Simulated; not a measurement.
# C₃H₈Si: one molecule under many settings

How do the results and run time of C₃H₈Si respond when the settings are drawn wide?

Program: an electronic-structure code, Gaussian basis. Level of theory: the settings change from run to run. These are calculated values, not measurements.

### Step 1. The relaxed structure

The geometry comes from an earlier relaxation with PBE0-D4 in a triple-zeta def2 set; it is a stationary point, not always the lowest conformer.

12 atoms, charge 0, spin multiplicity 1.

Atoms are counted from 1 here; the program's logs count them from 0.

Bond lengths: C1–C2 1.332 Å, C1–H5 1.085 Å, C1–H6 1.089 Å, C2–C3 1.499 Å, C2–Si4 1.869 Å, C3–H7 1.095 Å, C3–H8 1.093 Å, C3–H9 1.095 Å, Si4–H10 1.490 Å, Si4–H11 1.486 Å, Si4–H12 1.490 Å. Angles: C2–C1–H5 122.1°, C2–C1–H6 121.5°, H5–C1–H6 116.4°, C1–C2–C3 122.0°, C1–C2–Si4 119.6°, C3–C2–Si4 118.5°, C2–C3–H7 111.1°, C2–C3–H8 111.6°, C2–C3–H9 111.1°, H7–C3–H8 108.2°, H7–C3–H9 106.5°, H8–C3–H9 108.2°, C2–Si4–H10 110.4°, C2–Si4–H11 109.9°, C2–Si4–H12 110.5°, H10–Si4–H11 109.4°, H10–Si4–H12 107.2°, H11–Si4–H12 109.4°.

As a file:

```xyz
12
C3H8Si
C     0.3629    1.5345    0.2724
C    -0.0172    0.2652    0.1348
C    -1.1122   -0.3304    0.9677
Si    0.8292   -0.8188   -1.1303
H     1.1554    1.9678   -0.3291
H    -0.1087    2.1940    0.9987
H    -1.9236   -0.7103    0.3387
H    -1.5324    0.4016    1.6619
H    -0.7456   -1.1824    1.5493
H     1.4399   -2.0072   -0.4719
H     1.8860   -0.0450   -1.8320
H    -0.1565   -1.3243   -2.1261
```

### Step 2. r2SCAN/cc-pVTZ

Options: multiplicity 3, rVV10 dispersion.

in.yaml

```yaml
crystal:
  periodic: [false, false, false]
  atoms:
    - {symbol: C, position_ang: [0.362915, 1.534458, 0.272382]}
    - {symbol: C, position_ang: [-0.017206, 0.265250, 0.134797]}
    - {symbol: C, position_ang: [-1.112219, -0.330413, 0.967713]}
    - {symbol: Si, position_ang: [0.829192, -0.818793, -1.130295]}
    - {symbol: H, position_ang: [1.155367, 1.967802, -0.329093]}
    - {symbol: H, position_ang: [-0.108693, 2.194013, 0.998680]}
    - {symbol: H, position_ang: [-1.923645, -0.710253, 0.338698]}
    - {symbol: H, position_ang: [-1.532425, 0.401564, 1.661878]}
    - {symbol: H, position_ang: [-0.745628, -1.182390, 1.549297]}
    - {symbol: H, position_ang: [1.439909, -2.007209, -0.471933]}
    - {symbol: H, position_ang: [1.885962, -0.044960, -1.832048]}
    - {symbol: H, position_ang: [-0.156530, -1.324269, -2.126075]}
basis:
  gaussian: {orbitals: cc-pVTZ}
magnetization: {spin_polarized: true, initial_magnetization: 2}
hamiltonian: {xc: {name: r2SCAN}, dispersion: rvv10}
output: {forces: true}
```

Started as:

```bash
dft run in.yaml --threads 2 --pin off --events-out ev --progress --plain --max-ram 4352MiB
```

Log (excerpt; [...] marks lines left out):

```text
Functional definition: r2SCAN+rVV10
  name "r2SCAN+rVV10"
  cite "Furness, Kaplan, Ning, Perdew & Sun, J. Phys. Chem. Lett. 11, 8208 (2020) doi:10.1021/acs.jpclett.0c02405"
  cite "Furness, Kaplan, Ning, Perdew & Sun, J. Phys. Chem. Lett. 11, 9248 (2020) doi:10.1021/acs.jpclett.0c03077"
  cite "Vydrov & Van Voorhis, J. Chem. Phys. 133, 244103 (2010) doi:10.1063/1.3521275"
  cite "Sabatini, Gorni & de Gironcoli, Phys. Rev. B 87, 041108(R) (2013) doi:10.1103/PhysRevB.87.041108"
  cite "Ning et al., Phys. Rev. B 106, 075422 (2022) doi:10.1103/PhysRevB.106.075422"
  parent "r2scan"
[...]
1247 factors; their error is unknown
[...]
mean field -11111.37456601 eV, -408.3354837405 hartree, gradient 8.3e-5 eV, S^2 2.012375; 0 other end points of the search recorded, 0 dependent functions left out
[...]
reference -11111.37458101 eV, -408.3354842919 hartree; 21, 19 occupied and 215, 217 virtual orbitals, 1247 factors
Total energy: -11111.37458101 eV, -408.3354842919 hartree
Atom 0 at     0.362915     1.534458     0.272382 Å, force     2.381315     9.110078     1.326468 eV/Å
Atom 1 at    -0.017206     0.265250     0.134797 Å, force    -2.287129    -9.274453    -1.483198 eV/Å
Atom 2 at    -1.112219    -0.330413     0.967713 Å, force     0.398355     0.407814    -0.235207 eV/Å
Atom 3 at     0.829192    -0.818793    -1.130295 Å, force    -0.393234     0.121920     0.439584 eV/Å
Atom 4 at     1.155367     1.967802    -0.329093 Å, force    -0.080535     0.099013     0.118188 eV/Å
Atom 5 at    -0.108693     2.194013     0.998680 Å, force     0.109854     0.059143    -0.083149 eV/Å
Atom 6 at    -1.923645    -0.710253     0.338698 Å, force    -0.131647    -0.106424     0.009357 eV/Å
Atom 7 at    -1.532425     0.401564     1.661878 Å, force    -0.023979    -0.005715     0.023320 eV/Å
Atom 8 at    -0.745628    -1.182390     1.549297 Å, force    -0.058501    -0.134823     0.088191 eV/Å
Atom 9 at     1.439909    -2.007209    -0.471933 Å, force     0.074457    -0.168591    -0.038810 eV/Å
Atom 10 at     1.885962    -0.044960    -1.832048 Å, force     0.032087     0.020019    -0.022896 eV/Å
Atom 11 at    -0.156530    -1.324269    -2.126075 Å, force    -0.021044    -0.127980    -0.141848 eV/Å
Dipole moment:    -0.130921     0.050004     0.148663 e Å
```

Run time: 12 s. Hardware: 2 threads of Intel Xeon Platinum 8375C at 2.90GHz, shared host; peak memory 0.41 GiB.

Largest force 9.667 eV/Å, dipole 0.98 D, ⟨S²⟩ 2.012.

### Step 3. PBE-QIDH/aug-pcseg-2

Options: coordinates scaled by 1.12.

in.yaml

```yaml
crystal:
  periodic: [false, false, false]
  atoms:
    - {symbol: C, position_ang: [0.406465, 1.718592, 0.305068]}
    - {symbol: C, position_ang: [-0.019270, 0.297080, 0.150973]}
    - {symbol: C, position_ang: [-1.245685, -0.370062, 1.083838]}
    - {symbol: Si, position_ang: [0.928695, -0.917048, -1.265930]}
    - {symbol: H, position_ang: [1.294011, 2.203938, -0.368584]}
    - {symbol: H, position_ang: [-0.121736, 2.457295, 1.118522]}
    - {symbol: H, position_ang: [-2.154482, -0.795483, 0.379342]}
    - {symbol: H, position_ang: [-1.716316, 0.449752, 1.861303]}
    - {symbol: H, position_ang: [-0.835103, -1.324276, 1.735212]}
    - {symbol: H, position_ang: [1.612698, -2.248074, -0.528565]}
    - {symbol: H, position_ang: [2.112278, -0.050356, -2.051894]}
    - {symbol: H, position_ang: [-0.175313, -1.483182, -2.381204]}
basis:
  gaussian: {orbitals: aug-pcseg-2}
hamiltonian: {xc: {name: PBE-QIDH}}
output: {forces: true}
```

Same command.

Log (excerpt; [...] marks lines left out):

```text
Functional definition: PBE-QIDH
  name "PBE-QIDH"
  cite "Brémond, Sancho-García, Pérez-Jiménez & Adamo, J. Chem. Phys. 141, 031101 (2014) doi:10.1063/1.4890314"
  cite "Perdew, Burke & Ernzerhof, Phys. Rev. Lett. 77, 3865 (1996) doi:10.1103/PhysRevLett.77.3865"
[...]
2231 factors; integrals over basis functions are off by at most 5.2e-4 eV
[...]
mean field -11099.25703128 eV, -407.8901725528 hartree, gradient 8.2e-7 eV, S^2 0.000000; 0 other end points of the search recorded, 0 dependent functions left out; unrestricted orbitals would lower it
8 core orbitals not correlated: weight in the atoms' cores, before any rotation towards them, 1.000 or more for the frozen orbitals, at most 0.000 for the correlated occupied ones
reference -11099.25705383 eV, -407.8901733817 hartree; 12, 12 occupied and 352, 352 virtual orbitals, 2231 factors
[...]
Atom 2 at    -1.245685    -0.370062     1.083838 Å, force    -0.070027    -0.059416     0.046881 eV/Å
Atom 3 at     0.928695    -0.917048    -1.265930 Å, force    -0.205336     0.188555     0.273139 eV/Å
Atom 4 at     1.294011     2.203938    -0.368584 Å, force    -2.533470    -1.542124     1.860947 eV/Å
Atom 5 at    -0.121736     2.457295     1.118522 Å, force     1.432186    -2.193932    -2.282965 eV/Å
Atom 6 at    -2.154482    -0.795483     0.379342 Å, force     2.559753     1.242723     1.819177 eV/Å
Atom 7 at    -1.716316     0.449752     1.861303 Å, force     1.382617    -2.167372    -2.188784 eV/Å
Atom 8 at    -0.835103    -1.324276     1.735212 Å, force    -0.988035     2.664428    -1.826899 eV/Å
Atom 9 at     1.612698    -2.248074    -0.528565 Å, force    -1.010274     1.984684    -1.043063 eV/Å
Atom 10 at     2.112278    -0.050356    -2.051894 Å, force    -1.759037    -1.235902     1.190218 eV/Å
Atom 11 at    -0.175313    -1.483182    -2.381204 Å, force     1.594559     0.868352     1.657911 eV/Å
Dipole moment:    -0.073412     0.039239     0.088122 e Å
```

Wall time 52 s (2 threads of Intel Xeon Platinum 8375C at 2.90GHz, shared host); peak memory 1.9 GiB.

Largest force 3.501 eV/Å, dipole 0.58 D.

### Step 4. r2SCAN50/cc-pVTZ

This run has coordinates scaled by 1.25, finite nuclei, D3(BJ) with three-body dispersion, relativity set to none, high accuracy, the search for lower states set to full.

in.yaml

```yaml
crystal:
  periodic: [false, false, false]
  atoms:
    - {symbol: C, position_ang: [0.453643, 1.918072, 0.340477]}
    - {symbol: C, position_ang: [-0.021507, 0.331562, 0.168496]}
    - {symbol: C, position_ang: [-1.390273, -0.413016, 1.209641]}
    - {symbol: Si, position_ang: [1.036490, -1.023491, -1.412868]}
    - {symbol: H, position_ang: [1.444208, 2.459752, -0.411367]}
    - {symbol: H, position_ang: [-0.135866, 2.742516, 1.248350]}
    - {symbol: H, position_ang: [-2.404556, -0.887816, 0.423372]}
    - {symbol: H, position_ang: [-1.915531, 0.501955, 2.077348]}
    - {symbol: H, position_ang: [-0.932035, -1.477987, 1.936621]}
    - {symbol: H, position_ang: [1.799886, -2.509011, -0.589916]}
    - {symbol: H, position_ang: [2.357453, -0.056201, -2.290060]}
    - {symbol: H, position_ang: [-0.195662, -1.655337, -2.657593]}
basis:
  gaussian: {orbitals: cc-pVTZ, nuclear_model: gaussian}
hamiltonian: {xc: {name: r2SCAN50}, dispersion: d3bjatm, pseudopotentials: {relativity: none}}
accuracy: high
scf: {lower_state_search: full}
```

Same command.

Log (excerpt; [...] marks lines left out):

```text
Functional definition: r2SCAN50
  name "r2SCAN50"
  cite "Bursch, Neugebauer, Ehlert & Grimme, J. Chem. Phys. 156, 134105 (2022) doi:10.1063/5.0086040"
  cite "Furness, Kaplan, Ning, Perdew & Sun, J. Phys. Chem. Lett. 11, 8208 (2020) doi:10.1021/acs.jpclett.0c02405"
  cite "Furness, Kaplan, Ning, Perdew & Sun, J. Phys. Chem. Lett. 11, 9248 (2020) doi:10.1021/acs.jpclett.0c03077"
  parent r2scan
[...]
4270 factors; integrals over basis functions are off by at most 1.6e-8 eV
[...]
mean field -11104.22632049 eV, -408.0727905631 hartree, gradient 3.9e-8 eV, S^2 0.000000; 0 other end points of the search recorded, 0 dependent functions left out
reference -11104.22632118 eV, -408.0727905883 hartree; 20, 20 occupied and 216, 216 virtual orbitals, 4270 factors
Total energy: -11104.32621261 eV, -408.0764615307 hartree
```

Wall time 22 s (2 threads of Intel Xeon Platinum 8375C at 2.90GHz, shared host); peak memory 1.6 GiB.

### Step 5. B97M-V/def2-mTZVPP

Options: atoms shaken by 0.15 Å, the search for lower states set to full.

in.yaml

```yaml
crystal:
  periodic: [false, false, false]
  atoms:
    - {symbol: C, position_ang: [0.266243, 1.612380, 0.377760]}
    - {symbol: C, position_ang: [-0.114157, 0.516302, 0.003487]}
    - {symbol: C, position_ang: [-1.151513, -0.401450, 0.714265]}
    - {symbol: Si, position_ang: [1.004953, -0.958103, -1.081107]}
    - {symbol: H, position_ang: [1.250855, 2.046780, -0.254103]}
    - {symbol: H, position_ang: [-0.225293, 1.963142, 0.962808]}
    - {symbol: H, position_ang: [-2.121163, -0.843674, 0.296035]}
    - {symbol: H, position_ang: [-1.507326, 0.365406, 1.495278]}
    - {symbol: H, position_ang: [-0.399482, -1.346313, 1.782526]}
    - {symbol: H, position_ang: [1.568049, -2.476900, -0.329192]}
    - {symbol: H, position_ang: [1.763950, 0.063643, -1.550627]}
    - {symbol: H, position_ang: [-0.315999, -1.488751, -2.116824]}
basis:
  gaussian: {orbitals: def2-mTZVPP}
hamiltonian: {xc: {name: B97M-V}}
scf: {lower_state_search: full}
output: {forces: true}
```

Same command.

Log (excerpt; [...] marks lines left out):

```text
Functional definition: B97M-V
  name "B97M-V"
  cite "Mardirossian & Head-Gordon, J. Chem. Phys. 142, 074111 (2015) doi:10.1063/1.4907719"
  cite "Becke, J. Chem. Phys. 107, 8554 (1997) doi:10.1063/1.475007"
  cite "Vydrov & Van Voorhis, J. Chem. Phys. 133, 244103 (2010) doi:10.1063/1.3521275"
  # Of w^i u^j: cxij and so on, Table III.
[...]
  gx(w, u) = cx00 + cx01*u + cx02*u^2 + (cx10 + cx11*u)*w
  gss(w, u) = css00 + css02*u^2 + css10*w + (css32*w^3 + css42*w^4)*u^2
  gos(w, u) = cos00 + cos01*u + cos03*u^3 + cos10*w + cos32*w^3*u^2
[...]
      + integral(e_c_pw_mod_opposite_spin*gos(b97_w_opposite, b97_u_opposite)) + vv10(b, c)
1260 factors; their error is unknown
[...]
mean field -11109.87307179 eV, -408.2803048458 hartree, gradient 1.4e-5 eV, S^2 0.000000; 0 other end points of the search recorded, 0 dependent functions left out
[...]
Atom 2 at    -1.151513    -0.401450     0.714265 Å, force     0.148947     1.825455     4.413553 eV/Å
Atom 3 at     1.004953    -0.958103    -1.081107 Å, force    -4.896769    -1.988815     1.242325 eV/Å
Atom 4 at     1.250855     2.046780    -0.254103 Å, force    -2.872102    -0.530314     2.392480 eV/Å
Atom 5 at    -0.225293     1.963142     0.962808 Å, force    -9.550575     9.097712    12.585113 eV/Å
Atom 6 at    -2.121163    -0.843674     0.296035 Å, force     2.186551     0.233345     0.133685 eV/Å
Atom 7 at    -1.507326     0.365406     1.495278 Å, force    -0.278913    -1.448879    -0.514676 eV/Å
Atom 8 at    -0.399482    -1.346313     1.782526 Å, force    -2.086582     2.181761    -3.301154 eV/Å
Atom 9 at     1.568049    -2.476900    -0.329192 Å, force    -0.614464     2.671272    -1.016909 eV/Å
Atom 10 at     1.763950     0.063643    -1.550627 Å, force     2.630418     1.273791    -1.703504 eV/Å
Atom 11 at    -0.315999    -1.488751    -2.116824 Å, force     2.277797     0.636912     1.234714 eV/Å
Dipole moment:     0.068317     0.065522     0.086396 e Å
```

Wall time 7.5 s (2 threads of Intel Xeon Platinum 8375C at 2.90GHz, shared host).

Largest force 19.025 eV/Å, dipole 0.62 D.

### Step 6. PBEsol/def2-mTZVPP

This run has atoms shaken by 0.15 Å, a grid of angular degree 11, D4 dispersion.

in.yaml

```yaml
crystal:
  periodic: [false, false, false]
  atoms:
    - {symbol: C, position_ang: [0.261481, 1.582297, 0.061042]}
    - {symbol: C, position_ang: [-0.311049, 0.264834, 0.228615]}
    - {symbol: C, position_ang: [-1.083239, -0.310613, 0.828348]}
    - {symbol: Si, position_ang: [0.844880, -0.848233, -1.237512]}
    - {symbol: H, position_ang: [1.158575, 2.211579, -0.445117]}
    - {symbol: H, position_ang: [-0.082431, 2.177779, 1.024898]}
    - {symbol: H, position_ang: [-2.212124, -0.590336, 0.496750]}
    - {symbol: H, position_ang: [-1.427080, 0.434876, 1.705466]}
    - {symbol: H, position_ang: [-0.637809, -1.342432, 1.587113]}
    - {symbol: H, position_ang: [1.536596, -1.924450, -0.504307]}
    - {symbol: H, position_ang: [1.922804, 0.028344, -1.961435]}
    - {symbol: H, position_ang: [-0.202229, -1.215664, -2.035545]}
basis:
  gaussian: {orbitals: def2-mTZVPP, final_grid: {core_spheres: 5, valence_spheres: 4, degree: 11}}
hamiltonian: {xc: {name: PBEsol}, dispersion: d4}
output: {forces: true}
```

Same command.

Log (excerpt; [...] marks lines left out):

```text
Functional definition: PBEsol
  name "PBEsol"
  cite "Perdew et al., Phys. Rev. Lett. 100, 136406 (2008) doi:10.1103/PhysRevLett.100.136406"
  cite "Perdew, Burke & Ernzerhof, Phys. Rev. Lett. 77, 3865 (1996) doi:10.1103/PhysRevLett.77.3865"
  parent pbesol
[...]
1260 factors; their error is unknown
[...]
mean field -11075.06168887 eV, -407.0010101195 hartree, gradient 4.7e-5 eV, S^2 0.000000; 0 other end points of the search recorded, 0 dependent functions left out
[...]
reference -11075.06171997 eV, -407.0010112625 hartree; 20, 20 occupied and 104, 104 virtual orbitals, 1260 factors
Total energy: -11075.14132644 eV, -407.0039367461 hartree
Atom 0 at     0.261481     1.582297     0.061042 Å, force    -1.263317    -0.380097     3.693232 eV/Å
Atom 1 at    -0.311049     0.264834     0.228615 Å, force    22.165813    14.108941   -18.470943 eV/Å
Atom 2 at    -1.083239    -0.310613     0.828348 Å, force   -18.752739   -12.639613    17.609906 eV/Å
Atom 3 at     0.844880    -0.848233    -1.237512 Å, force     1.212779     2.554067     2.339432 eV/Å
Atom 4 at     1.158575     2.211579    -0.445117 Å, force    -2.045876    -2.392401     0.508306 eV/Å
Atom 5 at    -0.082431     2.177779     1.024898 Å, force     0.242115    -0.323764    -1.636550 eV/Å
Atom 6 at    -2.212124    -0.590336     0.496750 Å, force     2.331450    -0.051331     0.040616 eV/Å
Atom 7 at    -1.427080     0.434876     1.705466 Å, force    -0.031230    -0.938384    -0.371726 eV/Å
Atom 8 at    -0.637809    -1.342432     1.587113 Å, force    -1.245008     2.304209    -2.185663 eV/Å
Atom 9 at     1.536596    -1.924450    -0.504307 Å, force     0.048022    -0.469418     0.095854 eV/Å
Atom 10 at     1.922804     0.028344    -1.961435 Å, force    -0.790696    -0.529456     0.439277 eV/Å
Atom 11 at    -0.202229    -1.215664    -2.035545 Å, force    -1.871314    -1.242754    -2.061741 eV/Å
Dipole moment:    -0.070594    -0.072468     0.117415 e Å
```

Run time: 0.95 s. Hardware: 2 threads of Intel Xeon Platinum 8375C at 2.90GHz, shared host.

Largest force 32.118 eV/Å, dipole 0.74 D.

### Step 7. RPBE/def2-mTZVP

Set apart from the defaults: D3(BJ) dispersion.

in.yaml

```yaml
crystal:
  periodic: [false, false, false]
  atoms:
    - {symbol: C, position_ang: [0.362915, 1.534458, 0.272382]}
    - {symbol: C, position_ang: [-0.017206, 0.265250, 0.134797]}
    - {symbol: C, position_ang: [-1.112219, -0.330413, 0.967713]}
    - {symbol: Si, position_ang: [0.829192, -0.818793, -1.130295]}
    - {symbol: H, position_ang: [1.155367, 1.967802, -0.329093]}
    - {symbol: H, position_ang: [-0.108693, 2.194013, 0.998680]}
    - {symbol: H, position_ang: [-1.923645, -0.710253, 0.338698]}
    - {symbol: H, position_ang: [-1.532425, 0.401564, 1.661878]}
    - {symbol: H, position_ang: [-0.745628, -1.182390, 1.549297]}
    - {symbol: H, position_ang: [1.439909, -2.007209, -0.471933]}
    - {symbol: H, position_ang: [1.885962, -0.044960, -1.832048]}
    - {symbol: H, position_ang: [-0.156530, -1.324269, -2.126075]}
basis:
  gaussian: {orbitals: def2-mTZVP}
hamiltonian: {xc: {name: RPBE}, dispersion: d3bj}
output: {forces: true}
```

Launched as before.

Log (excerpt; [...] marks lines left out):

```text
Functional definition: RPBE
  name "RPBE"
  cite "Hammer, Hansen & Nørskov, Phys. Rev. B 59, 7413 (1999) doi:10.1103/PhysRevB.59.7413"
  cite "Perdew, Burke & Ernzerhof, Phys. Rev. Lett. 77, 3865 (1996) doi:10.1103/PhysRevLett.77.3865"
[...]
1118 factors; their error is unknown
[...]
mean field -11118.76681729 eV, -408.6071439647 hartree, gradient 4.0e-5 eV, S^2 0.000000; 0 other end points of the search recorded, 0 dependent functions left out
[...]
reference -11118.76686401 eV, -408.6071456814 hartree; 20, 20 occupied and 83, 83 virtual orbitals, 1118 factors
Total energy: -11120.06271612 eV, -408.6547673680 hartree
Atom 0 at     0.362915     1.534458     0.272382 Å, force     0.158020     0.412366     0.011572 eV/Å
Atom 1 at    -0.017206     0.265250     0.134797 Å, force    -0.113322    -0.416467    -0.055829 eV/Å
Atom 2 at    -1.112219    -0.330413     0.967713 Å, force     0.002350    -0.045125    -0.021474 eV/Å
Atom 3 at     0.829192    -0.818793    -1.130295 Å, force    -0.043656     0.007656     0.046181 eV/Å
Atom 4 at     1.155367     1.967802    -0.329093 Å, force     0.190422     0.134560    -0.130473 eV/Å
Atom 5 at    -0.108693     2.194013     0.998680 Å, force    -0.102434     0.185138     0.172937 eV/Å
Atom 6 at    -1.923645    -0.710253     0.338698 Å, force    -0.188707    -0.092734    -0.144714 eV/Å
Atom 7 at    -1.532425     0.401564     1.661878 Å, force    -0.097186     0.166240     0.161271 eV/Å
Atom 8 at    -0.745628    -1.182390     1.549297 Å, force     0.082113    -0.199987     0.131353 eV/Å
Atom 9 at     1.439909    -2.007209    -0.471933 Å, force     0.091972    -0.175183     0.082101 eV/Å
Atom 10 at     1.885962    -0.044960    -1.832048 Å, force     0.153413     0.104947    -0.104983 eV/Å
Atom 11 at    -0.156530    -1.324269    -2.126075 Å, force    -0.132984    -0.081411    -0.147942 eV/Å
Dipole moment:    -0.096130     0.056062     0.117171 e Å
```

Run time: 1.6 s. Hardware: 2 threads of Intel Xeon Platinum 8375C at 2.90GHz, shared host.

Largest force 0.442 eV/Å, dipole 0.78 D.

### Step 8. LC-wPBE/def2-TZVPP

This run has density fitting with def2-universal-jkfit, a grid of angular degree 47.

in.yaml: that of step 7 with these lines changed.

```diff
@@ -16,4 +16,4 @@
 basis:
-  gaussian: {orbitals: def2-mTZVP}
-hamiltonian: {xc: {name: RPBE}, dispersion: d3bj}
+  gaussian: {orbitals: def2-TZVPP, fitting: {mean_field: def2-universal-jkfit}, final_grid: {core_spheres: 20, valence_spheres: 16, degree: 47}}
+hamiltonian: {xc: {name: LC-wPBE}}
 output: {forces: true}
```

The command is unchanged.

Log (excerpt; [...] marks lines left out):

```text
Functional definition: LC-wPBE
  name "LC-wPBE"
  cite "Vydrov & Scuseria, J. Chem. Phys. 125, 234109 (2006) doi:10.1063/1.2409292"
  cite "Heyd & Scuseria, J. Chem. Phys. 120, 7274 (2004) doi:10.1063/1.1668634"
  cite "Ernzerhof & Perdew, J. Chem. Phys. 109, 3313 (1998) doi:10.1063/1.476928"
  cite "Perdew, Burke & Ernzerhof, Phys. Rev. Lett. 77, 3865 (1996) doi:10.1103/PhysRevLett.77.3865"
  parent pbe
[...]
497 factors; integrals over basis functions are off by at most 1.1e0 eV
497 factors; integrals over basis functions are off by at most 7.6e-5 eV
[...]
mean field -11115.29309743 eV, -408.4794871143 hartree, gradient 4.1e-5 eV, S^2 0.000000; 0 other end points of the search recorded, 0 dependent functions left out
[...]
reference -11115.29309744 eV, -408.4794871146 hartree; 20, 20 occupied and 227, 227 virtual orbitals, 497 factors
[...]
Atom 2 at    -1.112219    -0.330413     0.967713 Å, force    -0.106966    -0.057165     0.081442 eV/Å
Atom 3 at     0.829192    -0.818793    -1.130295 Å, force     0.001321    -0.011321    -0.007268 eV/Å
Atom 4 at     1.155367     1.967802    -0.329093 Å, force    -0.028549    -0.033682     0.016158 eV/Å
Atom 5 at    -0.108693     2.194013     0.998680 Å, force     0.019312    -0.051377    -0.041007 eV/Å
Atom 6 at    -1.923645    -0.710253     0.338698 Å, force     0.069098     0.047091     0.042628 eV/Å
Atom 7 at    -1.532425     0.401564     1.661878 Å, force     0.033855    -0.058535    -0.054050 eV/Å
Atom 8 at    -0.745628    -1.182390     1.549297 Å, force    -0.015761     0.082749    -0.047362 eV/Å
Atom 9 at     1.439909    -2.007209    -0.471933 Å, force    -0.032312     0.079469    -0.035945 eV/Å
Atom 10 at     1.885962    -0.044960    -1.832048 Å, force    -0.060844    -0.042796     0.041616 eV/Å
Atom 11 at    -0.156530    -1.324269    -2.126075 Å, force     0.057841     0.038381     0.061104 eV/Å
Dipole moment:    -0.093466     0.058306     0.115460 e Å
```

It took 5.5 s on 2 threads of Intel Xeon Platinum 8375C at 2.90GHz, shared host; peak memory 0.5 GiB.

Largest force 0.343 eV/Å, dipole 0.77 D.

[end of part 1 of 2]
